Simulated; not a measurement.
**MgB2: stress in a strained cell**

MgB2 is deformed so: equal xy, yz and zx engineering shear strains of -3 %. What stress and forces result, by LAPW, PAW and all-electron datasets made for the crystal?

Computed with an electronic-structure code (DFT PBE, scalar-relativistic, unless a step's input says otherwise).

### 1 The system as given

It takes space group P6/mmm (No. 191, hexagonal). The conventional cell has a = 3.085 Å, b = 3.085 Å, c = 3.523 Å, α = 90.00°, β = 90.00°, γ = 120.00°. Mg (site symmetry 6/mmm) has 12 B at 2.51 Å as nearest neighbours. Around B (site symmetry -6m2) lie 3 B at 1.78 Å and 6 Mg at 2.51 Å.

Coordinates:

```
CELL_PARAMETERS angstrom
3.08500 0.00000 0.00000
-1.54250 2.67169 0.00000
0.00000 0.00000 3.52300
ATOMIC_POSITIONS crystal
Mg 0.00000 0.00000 0.00000
B 0.33333 0.66667 0.50000
B 0.66667 0.33333 0.50000
```

Atoms are numbered in the order of the input: Mg1, B2, B3.

### 2 After the deformation

Space group P6/mmm before, P-1 after.

### 3 LAPW, all electrons

File input.yaml:

```yaml
crystal:
  lattice:
    - [3.0850007055, -0.0462750106, -0.0462750106]
    - [-1.5825756875, 2.694826487, -0.0169378294]
    - [-0.052845, -0.052845, 3.523]
  atoms:
    - { symbol: Mg, position: [0.0, 0.0, 0.0] }
    - { symbol: B, position: [0.3333333333, 0.6666666667, 0.5] }
    - { symbol: B, position: [0.6666666667, 0.3333333333, 0.5] }
kpoints:
  mp_grid: { grid: [12, 12, 9] }
  band_path:
    path:
      - [0.0, 0.0, 0.0]
      - [0.0, 0.0, 0.5]
      - [-0.5, 0.5, 0.0]
      - [0.0, 0.0, 0.0]
      - [0.0, -0.5, 0.0]
      - [-0.5, 0.0, 0.5]
      - [0.0, 0.0, 0.0]
      - [-0.5, 0.0, 0.0]
      - [0.0, -0.5, 0.5]
    npoints: 5
scf:
  occupations: { method: fermi_dirac, width: 0.05 }
hamiltonian:
  xc: pbe
  pseudopotentials: { kind: all_electron, lapw: { basis_error: 0.0005 } }
output:
  forces: true
  stress: true
  eigenvalues: true
```

Run with:

```console
$ dft run input.yaml --threads 1 --pin off --max-ram 6144MiB --backend cpu --events-out ev --progress --plain --runs-dir out
```

Output (excerpt; [...] marks lines left out):

```text
LAPW: plane waves up to 9.355 Å⁻¹, error target 5.0e-4 eV per atom; small_component_spin mean_spin; B in spheres of 0.879 Å, 5 of its electrons in bands, Dirac shells []; Mg in spheres of 1.081 Å, 10 of its electrons in bands, Dirac shells []
[...]
Pseudopotentials: kind: all_electron
Pseudopotential: Mg, LAPW, valence charge 10, Koelling and Harmon's equation, gaussian nucleus
Pseudopotential: B, LAPW, valence charge 5, Koelling and Harmon's equation, gaussian nucleus
Functional definition: PBE
[...]
Crystal: 3 atoms, lattice volume = 29.017 Å³
Basis set: ecut = 333.4537585529515 eV, 407 PW (Γ), exchange–correlation at level 2
Bands: 14, of which v1, the nominal top of the filled ones, is band 10 counted from 1 (9 counted from 0)
Symmetry: 2 space group operations
Space group: P-1 (ITA 2), of the structure as read, at distance tolerance 3.1e-5 Å
k-points: 650 of 1296
[...]
SCF iter   1: F=—  HF=-6805.787280 eV  |F-HF|=—  |Δ(HF+E_count)|=         —  Δρ=8.50e-2  dr2=4.03e0  ethr=2.01e-2  ⟨swp⟩=2.0  Hψ=65846  notcnv=0
[...]
the basis was enlarged: its passes take 256.4 KiB over the memory plan, 1 of 1 planned eigensolver slots
[...]
SCF iter   8: F=-6804.134728 eV  HF=-6804.134728 eV  |F-HF|=1.47e-9  |Δ(HF+E_count)|=   4.40e-8  Δρ=1.99e-6  dr2=1.72e-9  ethr=6.56e-10  ⟨swp⟩=3.0  Hψ=23425  notcnv=0
[...]
NSCF: frozen V_eff on 41 k-points
SCF converged after 8 iterations
Free energy (F): -6804.134728 eV
[...]
E sigma→0 (E₀):  -6804.132123 eV
Entropy (-TS):   -0.005209 eV (-1.736 meV/atom)
Fermi energy:    9.150685 eV
[...]
--- Forces (eV/Å), atoms counted from 1 ---
  atom   1  Mg     0.00000000     0.00000000     0.00000000
  atom   2  B      0.06402869    -0.00222052    -0.01261398
  atom   3  B     -0.06402869     0.00222052     0.01261398
[...]
--- Stress (GPa, compression-positive) ---
       -0.949107       5.955612       2.355271
        5.955612      -1.116151       2.375094
        2.355271       2.375094      -0.076765
  P = ⅓ Tr σ = -0.7140 GPa (-7.140 kbar)
--- Band table (eV; the first three rows and the last of 650) ---
  k-point 0: bands = ["-163.0645", "-163.0511", "-65.9881", "-32.7396", "-32.7395", "-32.7261", "-3.2321", "6.2580", "9.4399", "9.6216", "10.8583", "15.2164", "15.6523", "17.3874"]
[...]
```

Run time: 61 s. Hardware: 1 thread of Intel Xeon Platinum 8488C (Sapphire Rapids), shared host; peak memory 1.2 GiB.

This run gives: pressure -0.71 GPa; no gap; largest force 0.065 eV/Å.

### 4 Frozen-core PAW

File input.yaml:

```yaml
crystal:
  lattice:
    - [3.0850007055, -0.0462750106, -0.0462750106]
    - [-1.5825756875, 2.694826487, -0.0169378294]
    - [-0.052845, -0.052845, 3.523]
  atoms:
    - { symbol: Mg, position: [0.0, 0.0, 0.0] }
    - { symbol: B, position: [0.3333333333, 0.6666666667, 0.5] }
    - { symbol: B, position: [0.6666666667, 0.3333333333, 0.5] }
kpoints:
  mp_grid: { grid: [12, 12, 9] }
scf:
  occupations: { method: fermi_dirac, width: 0.05 }
hamiltonian:
  xc: pbe
  pseudopotentials: { kind: paw }
output:
  forces: true
  stress: true
  eigenvalues: true
  efg: { contact_densities: true }
```

Run with:

```console
$ dft run input.yaml --threads 1 --pin off --max-ram 6144MiB --backend cpu --events-out ev --progress --plain --runs-dir out
```

Output (excerpt; [...] marks lines left out):

```text
[...]
Pseudopotentials: kind: paw
Pseudopotential: Mg, paw, valence charge 10, recommended cutoff 420 eV (normal)
Pseudopotential: B, paw, valence charge 3, recommended cutoff 420 eV (normal)
[... 1 set-up line as earlier in the session ...]
[...]
Crystal: 3 atoms, lattice volume = 29.017 Å³
Basis set: ecut = 420 eV, 557 PW (Γ), exchange–correlation on 48×48×48 points (8 copies of the dense FFT grid, shifted against one another)
Bands: 12, of which v1, the nominal top of the filled ones, is band 8 counted from 1 (7 counted from 0)
[... 2 set-up lines as earlier in the session ...]
k-points: 650 of 1296
[...]
SCF iter   1: F=—  HF=-2235.997024 eV  |F-HF|=—  |Δ(HF+E_count)|=         —  Δρ=1.32e-3  dr2=3.31e-4  ethr=1.77e-3  ⟨swp⟩=5.2  Hψ=41854  notcnv=0
[...]
--- Stress (GPa, compression-positive) ---
       -0.893755       5.953471       2.352545
        5.953471      -1.061434       2.372423
        2.352546       2.372424      -0.054537
  P = ⅓ Tr σ = -0.6699 GPa (-6.699 kbar)
--- PAW observables at the nuclei: V_zz in 10²¹ V/m², potentials from the cell's mean, atoms counted from 1 ---
  atom   1  Mg V_zz =    -0.691606   η = 0.1551   by run symmetry: allowed
            electrostatic potential = -1103.255314 V   contact ρ = 7797.347867 e/Å³
  atom   2  B  V_zz =    +1.717580   η = 0.1171   by run symmetry: allowed
            electrostatic potential = -325.880367 V   contact ρ = 486.566598 e/Å³
  atom   3  B  V_zz =    +1.717580   η = 0.1171   by run symmetry: allowed
            electrostatic potential = -325.880367 V   contact ρ = 486.566598 e/Å³
--- Band table (eV; the first three rows and the last of 650) ---
  k-point 0: bands = ["-65.9286", "-32.6770", "-32.6770", "-32.6617", "-3.1847", "6.3079", "9.4910", "9.6729", "10.9088", "15.2663", "15.7018", "17.4290"]
[...]
```

It took 8.4 s on 1 thread of Intel Xeon Platinum 8488C (Sapphire Rapids), shared host; peak memory 0.51 GiB.

Result: pressure -0.67 GPa; no gap; largest force 0.066 eV/Å; Vzz Mg1 -0.69 (η = 0.16), B2 1.72 (η = 0.12) (10²¹ V/m²).

### 5 All-electron PAW on datasets made for the crystal

input.yaml, as its differences from that of step 4:

```diff
@@ -15,3 +15,3 @@
   xc: pbe
-  pseudopotentials: { kind: paw }
+  pseudopotentials: { kind: all_electron, datasets: crystal }
 output:
```

Run with:

```console
$ dft run input.yaml --threads 1 --pin off --max-ram 6144MiB --backend cpu --events-out ev --progress --plain --runs-dir out
```

Output (excerpt; [...] marks lines left out):

```text
[...]
[... 1 set-up line as earlier in the session ...]
Pseudopotential: Mg, paw, valence charge 10, recommended cutoff 320 eV (normal), Koelling and Harmon's equation, gaussian nucleus
Pseudopotential: B, paw, valence charge 3, recommended cutoff 320 eV (normal), Koelling and Harmon's equation, gaussian nucleus
[... 1 set-up line as earlier in the session ...]
[...]
Crystal: 3 atoms, lattice volume = 29.017 Å³
Basis set: ecut = 320 eV, 381 PW (Γ), exchange–correlation on 40×40×48 points (8 copies of the dense FFT grid, shifted against one another)
Bands: 8, of which v1, the nominal top of the filled ones, is band 4 counted from 1 (3 counted from 0)
[... 2 set-up lines as earlier in the session ...]
k-points: 650 of 1296
[...]
  atom   3  B     -0.06402689     0.00222902     0.01261248
[...]
--- Stress (GPa, compression-positive) ---
       -0.950029       5.955483       2.354916
        5.955483      -1.116923       2.374790
        2.354916       2.374790      -0.075710
  P = ⅓ Tr σ = -0.7142 GPa (-7.142 kbar)
  It holds what live shells' own plane waves past their cutoff add
--- PAW observables at the nuclei: V_zz in 10²¹ V/m², potentials from the cell's mean, atoms counted from 1 ---
  atom   1  Mg V_zz =    -0.712276   η = 0.1682   by run symmetry: allowed
            electrostatic potential = -1103.196668 V   contact ρ = 7801.715337 e/Å³
  atom   2  B  V_zz =    +1.750504   η = 0.1151   by run symmetry: allowed
            electrostatic potential = -325.915895 V   contact ρ = 486.587852 e/Å³
  atom   3  B  V_zz =    +1.750504   η = 0.1151   by run symmetry: allowed
            electrostatic potential = -325.915895 V   contact ρ = 486.587852 e/Å³
--- Band table (eV; the first three rows and the last of 650) ---
  k-point 0: bands = ["-3.2321", "6.2579", "9.4397", "9.6214", "10.8583", "15.2164"]
[...]
```

It took 25 s on 1 thread of Intel Xeon Platinum 8488C (Sapphire Rapids), shared host; peak memory 0.87 GiB.

Result: pressure -0.71 GPa; no gap; largest force 0.065 eV/Å; Vzz Mg1 -0.71 (η = 0.17), B2 1.75 (η = 0.12) (10²¹ V/m²).

### 6 Side by side

Stress (GPa, compression positive):

| method | xx | yy | zz | yz | xz | xy |
| --- | --- | --- | --- | --- | --- | --- |
| LAPW | -0.95 | -1.12 | -0.08 | 2.38 | 2.36 | 5.96 |
| PAW | -0.89 | -1.06 | -0.05 | 2.37 | 2.35 | 5.95 |
| crystal datasets | -0.95 | -1.12 | -0.08 | 2.37 | 2.35 | 5.96 |

Forces (eV/Å):

```csv
atom,LAPW x,LAPW y,LAPW z,PAW x,PAW y,PAW z,crystal datasets x,crystal datasets y,crystal datasets z
Mg1,0.000,0.000,0.000,0.000,0.000,0.000,0.000,0.000,0.000
B2,0.064,-0.002,-0.013,0.064,-0.002,-0.013,0.064,-0.002,-0.013
B3,-0.064,0.002,0.013,-0.064,0.002,0.013,-0.064,0.002,0.013
```

| method | pressure (GPa) | largest force (eV/Å) | Vzz Mg1 (10²¹ V/m²) | Vzz B2 (10²¹ V/m²) | SCF cycles, all passes |
| --- | --- | --- | --- | --- | --- |
| LAPW | -0.71 | 0.065 | – | – | 8 |
| PAW | -0.67 | 0.066 | -0.69 | 1.72 | 6 |
| crystal datasets | -0.71 | 0.065 | -0.71 | 1.75 | 8 |

### 7 Results

| quantity | value |
| --- | --- |
| pressure | LAPW -0.71, PAW -0.67, crystal datasets -0.71 GPa |
| largest shear or deviatoric stress (LAPW) | 5.96 GPa |

The largest part of the stress beyond the pressure is 5.96 GPa in size, in the xy component; the atoms are carried along and not relaxed. No run of the undeformed cell stands beside it, so the pressure holds what the given cell had before the change. PAW: stress within 0.06 GPa of LAPW, forces within 1 meV/Å. Crystal datasets: stress within 0.01 GPa of LAPW, forces within 1 meV/Å.
